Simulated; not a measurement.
**CrB4: further runs on a relaxed guess**

The task, for CrB4: see whether it has a gap, which orbitals make up the states near it and how charge is shared, tighten the relaxation, compute its phonons and see how the gap depends on the functional.

Program: an electronic-structure code. Level of theory: DFT PBE, scalar-relativistic, plane waves, PAW, unless a step names another level. These are calculated values, not measurements.

1 further run of the same task is left out (set aside as unsound or not needed).

## Step 1: The starting structure

Symmetry: Immm, No. 71, orthorhombic system. The conventional cell has a = 2.852 Å, b = 4.745 Å, c = 5.484 Å, α = 90.00°, β = 90.00°, γ = 90.00°. Cr (site symmetry mmm) is surrounded by 12 B at 2.09 to 2.21 Å. B (site symmetry m) has 4 B at 1.73 to 1.86 Å and 3 Cr at 2.09 to 2.21 Å as nearest neighbours.

Coordinates:

```
Cr B
1.0
    -1.42577    2.37275    2.74182
     1.42577   -2.37275    2.74182
     1.42577    2.37275   -2.74182
Cr B
1 4
Cartesian
  0.0000 0.0000 0.0000
  0.0000 0.9281 3.6071
  1.4258 1.4446 -0.8653
  0.0000 0.9281 1.8765
  1.4258 1.4446 0.8653
```

At a tolerance of 0.05 Å it has space group Immm (No. 71); it has 7.42 Å³/atom, an uncorrected energy of -0.31 eV/atom over the elements.

## Step 2: Bands, states and charges

Input file input.yaml:

```yaml
crystal:
  lattice:
    - [-1.4257668312, 2.372746744, 2.7418216327]
    - [1.4257668312, -2.372746744, 2.7418216327]
    - [1.4257668312, 2.372746744, -2.7418216327]
  atoms:
    - { symbol: Cr, position: [0.0, 0.0, 0.0] }
    - { symbol: B, position: [0.8533752923, 0.6577952467, 0.1955800456] }
    - { symbol: B, position: [0.1466247077, 0.3422047533, 0.8044199544] }
    - { symbol: B, position: [0.5377847988, 0.3422047533, 0.1955800456] }
    - { symbol: B, position: [0.4622152012, 0.6577952467, 0.8044199544] }
basis:
  ecutwfc: 420
kpoints:
  mp_grid: { grid: [16, 16, 16] }
  band_path:
    path:
      - [[0.0, 0.0, 0.0], [0.5, 0.5, -0.5], [0.31760186, 0.68239814, -0.31760186]]
      - [[-0.31760186, 0.31760186, 0.31760186], [0.0, 0.0, 0.0], [0.43722523, -0.43722523, 0.43722523]]
      - [[0.56277477, 0.43722523, -0.43722523], [0.5, 0.5, -0.5]]
      - [[0.0, 0.0, 0.0], [0.0, 0.5, 0.0], [0.25, 0.25, 0.25], [0.5, 0.0, 0.0], [0.0, 0.0, 0.0], [0.0, 0.0, 0.5], [0.25, 0.25, 0.25]]
    npoints: 14
hamiltonian:
  xc: pbe
scf:
  occupations: { method: gaussian, width: 0.1 }
  n_extra_bands: 12
output:
  forces: true
  stress: true
  eigenvalues: true
  populations: true
  dos: { projected: true, de: 0.02, nscf_kmesh: { grid: [20, 20, 20] } }
  bader: true
  write_density: true
  write_potential: true
  elf: true
  volumetric_format: npy
```

Launch:

```
> dft run input.yaml --threads 1 --pin off --max-ram 2560MiB --backend cpu --events-out ev --progress --plain --runs-dir out
```

Standard output:

```text
Warning: RAYON_NUM_THREADS=1 ignored (pool sized by the plan → 1); use --threads N
scf.n_extra_bands = 12 over 13 filled bands (N_el = 26.0): the run solves 25 bands
Engine: dft, x86_64-unknown-linux-gnu
Pseudopotentials: kind: paw
Pseudopotential: Cr, paw, valence charge 14, recommended cutoff 420 eV (normal), Cr.paw
Pseudopotential: B, paw, valence charge 3, recommended cutoff 420 eV (normal), B.paw
Functional definition: PBE
  parameter kappa = 0.804
  parameter beta = 0.06672455060314922
  exchange = pbe_x(kappa = kappa, mu = beta*pi^2/3)
  correlation = pbe_c(beta = beta)
Crystal: 5 atoms, lattice volume = 37.102 Å³
Basis set: ecut = 420 eV, 731 PW (Γ), exchange–correlation on 54×54×54 points (8 copies of the dense FFT grid, shifted against one another)
Bands: 25, of which v1, the nominal top of the filled ones, is band 13 counted from 1 (12 counted from 0)
Symmetry: 8 space group operations
Space group: Immm (ITA 71), of the structure as read, at distance tolerance 3.3e-5 Å
k-points: 621 of 4096
Non-local potential: Cr, projectors of the file, l = 0: 3, l = 1: 2, l = 2: 3, l = 3: 1
Non-local potential: B, projectors of the file, l = 0: 2, l = 1: 2, l = 2: 1
PAW form: soft (Blöchl's): semilocal exchange-correlation on the pseudo side does not see the compensation charge
PAW one-centre angular grid: Cr, 590 points (default); XC on 64 Gauss nodes
PAW one-centre angular grid: B, 110 points (default); XC on 64 Gauss nodes
Initial density: superposition of atomic densities (neutral atoms: chi_scale 0, normalization atom), corrected by the library's trained network
Initial wavefunctions: pseudopotential atomic-orbital guess
Functional: x = pbe(κ = 0.804, μ = 0.2195149727645171), c = pbe(β = 0.06672455060314922)
SCF iter   1: F=—  HF=-4002.958409 eV  |F-HF|=—  |Δ(HF+E_count)|=         —  Δρ=1.67e-2  dr2=1.21e-1  ethr=1.77e-3  ⟨swp⟩=5.2  Hψ=67213  notcnv=0  defer=703
preconditioner: auto → Kerker (q_TF=auto, 2.571 Å⁻¹)  [metal: Δε(μ)=0.004 eV  Ē_g=13.196 eV  σ=0.100 eV  W_gap=0.02  n_scr=14 (ndim 8)  ℏωp=25.9 eV  f_vac=0.000  D(μ)=0.46/eV (n_scr^D=0)]
SCF iter   2: F=—  HF=-4002.947368 eV  |F-HF|=—  |Δ(HF+E_count)|=   1.10e-2  Δρ=8.01e-3  dr2=3.17e-2  ethr=4.66e-4  ⟨swp⟩=1.4  Hψ=20790  notcnv=0  defer=763
SCF iter   3: F=—  HF=-4002.943493 eV  |F-HF|=—  |Δ(HF+E_count)|=   3.88e-3  Δρ=1.31e-3  dr2=1.03e-3  ethr=1.22e-4  ⟨swp⟩=1.0  Hψ=11803  notcnv=0  defer=763
SCF iter   4: F=—  HF=-4002.943376 eV  |F-HF|=—  |Δ(HF+E_count)|=   1.17e-4  Δρ=2.59e-4  dr2=1.82e-5  ethr=3.97e-6  ⟨swp⟩=1.6  Hψ=12964  notcnv=0  defer=763
SCF iter   5: F=—  HF=-4002.943362 eV  |F-HF|=—  |Δ(HF+E_count)|=   1.43e-5  Δρ=5.66e-5  dr2=1.24e-6  ethr=6.98e-8  ⟨swp⟩=2.4  Hψ=16920  notcnv=0  defer=763
SCF iter   6: F=—  HF=-4002.943362 eV  |F-HF|=—  |Δ(HF+E_count)|=   4.28e-7  Δρ=1.86e-5  dr2=1.56e-7  ethr=3.85e-10  ⟨swp⟩=12.2  Hψ=100401  notcnv=0
SCF iter   7: F=-4002.943362 eV  HF=-4002.943362 eV  |F-HF|=3.95e-9  |Δ(HF+E_count)|=   5.52e-8  Δρ=4.63e-6  dr2=1.43e-8  ethr=3.85e-10  ⟨swp⟩=7.9  Hψ=67970  notcnv=0
SCF 1 converged in 7 iterations: F = -4002.943362 eV  dr2 = 1.43e-8
NSCF: frozen V_eff on 158 k-points
NSCF: frozen V_eff on 1166 k-points
SCF converged after 7 iterations
Free energy (F): -4002.943362 eV
Harris-Foulkes:  -4002.943362 eV  (|F-HF|=3.95e-9)
Internal energy: -4002.940803 eV  (E = F + TS)
E sigma→0 (E₀):  -4002.942082 eV
Entropy (-TS):   -0.002559 eV (-0.512 meV/atom)
Fermi energy:    13.732860 eV
--- Per-component energies (eV) ---
  E_band       = -143.609821
  E_kinetic    = 542.912837
  E_local      = -1795.568005  (includes V_loc(G=0)·N_el)
  E_nonlocal   = 123.682510
  E_hartree    = 785.241701
  E_xc         = -271.106226
  E_vxc        = -334.758192  (∫ρ·V_xc dr)
  E_paw        = -1509.502137  (= ΣΔE_a)
  E_vpaw       = -250.366934  (= ΣTr[D̂ρ^β])
  E_aug_tail   = 0.000374  (compensation charges beyond the density's cutoff)
  E_ewald      = -1878.601857
  E_smearing   = -0.002559  (= −TS)
  E_closure    = -0.000000  (closes the sum)
  Σ components = -4002.943362   (vs F -4002.943362, Δ=0.00e0)
--- Forces (eV/Å), atoms counted from 1 ---
  atom   1  Cr     0.00000000     0.00000000     0.00000000
  atom   2  B     -0.00000000    -0.00004529    -0.00081693
  atom   3  B      0.00000000     0.00004529     0.00081693
  atom   4  B      0.00000000    -0.00004529     0.00081693
  atom   5  B     -0.00000000     0.00004529    -0.00081693
  max |Σ_I F_I| component: 2.78e-17 eV/Å
--- Stress (GPa, compression-positive) ---
       -0.041415       0.000000       0.000000
        0.000000       0.002685      -0.000000
        0.000000      -0.000000      -0.007016
  P = ⅓ Tr σ = -0.0152 GPa (-0.152 kbar)
--- Band table (eV; the first three rows and the last of 621) ---
  k-point 0: bands = ["-57.8865", "-29.2812", "-29.2701", "-29.2690", "-0.8309", "5.5907", "7.8218", "8.6093", "8.8291", "9.3868", "11.1044", "11.3424", "12.9801", "16.9560", "17.6875", "18.0922", "18.1852", "18.4548", "18.7720", "19.6973", "21.2532", "24.3120", "25.2994", "27.5079", "28.4713"]
  k-point 1: bands = ["-57.8859", "-29.2805", "-29.2761", "-29.2696", "-0.7486", "5.5734", "7.6326", "8.7269", "8.8708", "9.5746", "11.0385", "11.1877", "12.8801", "16.8303", "17.3402", "17.8171", "17.8696", "18.7964", "18.9734", "19.8795", "21.7197", "24.3133", "25.5148", "27.4426", "28.2710"]
  k-point 2: bands = ["-57.8840", "-29.2964", "-29.2784", "-29.2681", "-0.5041", "5.5394", "7.2491", "8.9767", "9.0582", "9.9259", "10.7597", "10.8259", "12.6349", "16.3207", "17.1041", "17.1834", "17.4743", "19.1792", "19.3565", "20.1685", "22.8464", "24.5216", "25.5796", "27.8440", "27.8799"]
  k-point 620: bands = ["-57.8859", "-29.2896", "-29.2835", "-29.2723", "2.7894", "2.9660", "4.2541", "5.5740", "11.4723", "11.4857", "11.9600", "13.0379", "13.7796", "13.7833", "14.4557", "16.4936", "16.8414", "22.0478", "23.0025", "23.8618", "24.4424", "24.7542", "25.5515", "26.7212", "27.0075"]
--- Löwdin populations: 5 sites ---
  site symbol       q [e]
     0     Cr     13.4070
     1      B      3.1283
     2      B      3.1283
     3      B      3.1283
     4      B      3.1283
  spilling = 0.003066 (of n_electrons = 26.000000)
--- Bader charges: 5 sites ---
  site symbol  charge [e]  shift [e]
     0     Cr      0.9319     0.0032
     1      B     -0.2331     0.0008
     2      B     -0.2329     0.0008
     3      B     -0.2329     0.0008
     4      B     -0.2330     0.0008
  estimated error of the sums over rays = 5.6e-4 e
```

Wall time 61 s (1 thread of AMD EPYC 9R45 (Zen 5), shared host); peak memory 0.96 GiB.

By site:

| atom | Löwdin electrons | Bader charge (e) | Bader volume (Å³) |
| --- | --- | --- | --- |
| Cr1 | 13.41 | +0.93 | 7.9 |
| B2 | 3.13 | -0.23 | 7.3 |
| B3 | 3.13 | -0.23 | 7.3 |
| B4 | 3.13 | -0.23 | 7.3 |
| B5 | 3.13 | -0.23 | 7.3 |

From bands.tsv, the levels nearest the Fermi level at the path's corners, in eV from the Fermi level:

| point | band 10 | band 11 | band 12 | band 13 | band 14 | band 15 | band 16 | band 17 |
| --- | --- | --- | --- | --- | --- | --- | --- | --- |
| Γ | -4.35 | -2.63 | -2.39 | -0.75 | 3.22 | 3.96 | 4.36 | 4.45 |
| X | -2.25 | -1.77 | -0.69 | 0.05 | 0.05 | 0.72 | 2.76 | 3.11 |
| F2 | -3.86 | -3.25 | -2.11 | -0.24 | 1.07 | 1.65 | 2.38 | 2.73 |
| Σ0 | -3.86 | -3.25 | -2.11 | -0.24 | 1.07 | 1.65 | 2.38 | 2.73 |
| Γ | -4.35 | -2.63 | -2.39 | -0.75 | 3.22 | 3.96 | 4.36 | 4.45 |
| Y0 | -2.37 | -1.79 | -0.46 | -0.27 | -0.10 | 1.14 | 2.84 | 3.00 |
| U0 | -2.37 | -1.79 | -0.46 | -0.27 | -0.10 | 1.14 | 2.84 | 3.00 |
| X | -2.25 | -1.77 | -0.69 | 0.05 | 0.05 | 0.72 | 2.76 | 3.11 |
| Γ | -4.35 | -2.63 | -2.39 | -0.75 | 3.22 | 3.96 | 4.36 | 4.45 |
| R | -4.52 | -4.11 | -3.62 | -1.89 | 1.52 | 2.94 | 2.94 | 3.34 |
| W | -4.05 | -3.30 | -2.73 | -1.25 | 1.40 | 1.40 | 3.15 | 4.28 |
| S | -3.02 | -2.77 | -2.02 | -0.17 | 0.12 | 2.65 | 3.64 | 3.85 |
| Γ | -4.35 | -2.63 | -2.39 | -0.75 | 3.22 | 3.96 | 4.36 | 4.45 |
| T | -4.49 | -4.36 | -1.79 | -0.45 | 0.86 | 1.59 | 2.84 | 4.47 |
| W | -4.05 | -3.30 | -2.73 | -1.25 | 1.40 | 1.40 | 3.15 | 4.28 |

Counts of states by energy window (eV from the Fermi level), total and by projection:

| from | to | total | Cr 3d | B 2s | B 2p |
| --- | --- | --- | --- | --- | --- |
| -8 | -7 | 1.03 | 0.18 | 0.23 | 0.59 |
| -7 | -6 | 1.20 | 0.20 | 0.19 | 0.79 |
| -6 | -5 | 1.51 | 0.30 | 0.17 | 1.01 |
| -5 | -4 | 2.15 | 0.54 | 0.12 | 1.46 |
| -4 | -3 | 2.66 | 0.68 | 0.09 | 1.84 |
| -3 | -2 | 2.02 | 0.89 | 0.03 | 1.07 |
| -2 | -1 | 1.58 | 1.11 | 0.02 | 0.42 |
| -1 | 0 | 1.24 | 0.94 | 0.01 | 0.29 |
| 0 | 1 | 0.78 | 0.49 | 0.02 | 0.27 |
| 1 | 2 | 1.81 | 1.07 | 0.06 | 0.66 |
| 2 | 3 | 2.64 | 1.27 | 0.22 | 1.12 |
| 3 | 4 | 2.56 | 1.13 | 0.23 | 1.16 |
| 4 | 5 | 0.22 | 0.09 | 0.02 | 0.10 |
| 5 | 6 | 0.73 | 0.10 | 0.15 | 0.40 |

A further 13 or so states lie below the table's range.

Axes a, b and c in the maps are those of this run's conventional cell (a, b, c = 2.852, 4.745, 5.484 Å).

Density in a lattice plane of the grid's cell (edges 4.75 and 5.48 Å, at 0.000 of the third edge), which holds Cr and B.

Values in e/Å³, 12 rows by 10 columns:
```
 8.32  2.89  0.43  0.21  0.11  0.07  0.10  0.21  0.43  2.88
 0.81  0.60  0.50  0.33  0.15  0.09  0.15  0.33  0.50  0.60
 0.59  0.72  0.77  0.53  0.23  0.13  0.23  0.53  0.77  0.72
 0.67  0.71  0.34  0.61  0.32  0.19  0.32  0.61  0.34  0.71
 0.52  0.66  0.76  0.69  0.36  0.24  0.36  0.69  0.76  0.66
 0.42  0.57  0.81  0.63  0.35  0.26  0.35  0.63  0.81  0.57
 0.52  0.66  0.76  0.69  0.36  0.24  0.36  0.69  0.76  0.66
 0.67  0.71  0.34  0.61  0.32  0.19  0.32  0.61  0.34  0.71
 0.59  0.72  0.77  0.53  0.23  0.13  0.23  0.53  0.77  0.72
 0.81  0.60  0.50  0.33  0.15  0.09  0.15  0.33  0.50  0.60
 8.32  2.88  0.43  0.21  0.10  0.07  0.11  0.21  0.43  2.89
22.70  7.81  0.58  0.18  0.09  0.06  0.09  0.18  0.58  7.81
```
Columns run along the first of these edges and rows up along the second, over one cell in 10 and 12 even steps from the bottom left corner. Atoms in the plane (fractional): Cr at (0.00, 0.00), B at (0.20, 0.66), B at (0.80, 0.34), B at (0.20, 0.34), B at (0.80, 0.66).

ELF in the same plane.

Values, 12 rows by 10 columns:
```
0.76 0.44 0.18 0.26 0.09 0.03 0.09 0.26 0.18 0.44
0.21 0.28 0.53 0.46 0.15 0.04 0.15 0.46 0.53 0.28
0.72 0.68 0.47 0.49 0.27 0.09 0.27 0.49 0.47 0.68
0.85 0.41 0.00 0.27 0.40 0.20 0.40 0.27 0.00 0.41
0.72 0.54 0.37 0.62 0.49 0.29 0.49 0.62 0.38 0.53
0.59 0.73 0.86 0.80 0.48 0.29 0.48 0.80 0.86 0.73
0.72 0.53 0.38 0.62 0.49 0.29 0.49 0.62 0.37 0.54
0.85 0.41 0.00 0.27 0.40 0.20 0.40 0.27 0.00 0.41
0.72 0.68 0.47 0.49 0.27 0.09 0.27 0.49 0.47 0.68
0.21 0.28 0.53 0.46 0.15 0.04 0.15 0.46 0.53 0.28
0.76 0.44 0.18 0.26 0.09 0.03 0.09 0.26 0.18 0.44
0.95 0.77 0.19 0.19 0.08 0.02 0.08 0.19 0.19 0.77
```
Columns run along the first of these edges and rows up along the second, over one cell in 10 and 12 even steps from the bottom left corner. Atoms in the plane (fractional): Cr at (0.00, 0.00), B at (0.20, 0.66), B at (0.80, 0.34), B at (0.20, 0.34), B at (0.80, 0.66).

Both are smooth fields of the valence electrons: close to the nuclei they are not physical.

Maxima of ELF outside the ion cores: 0.86 on the B–B line, 0.9 Å from B.

[end of part 1 of 3]
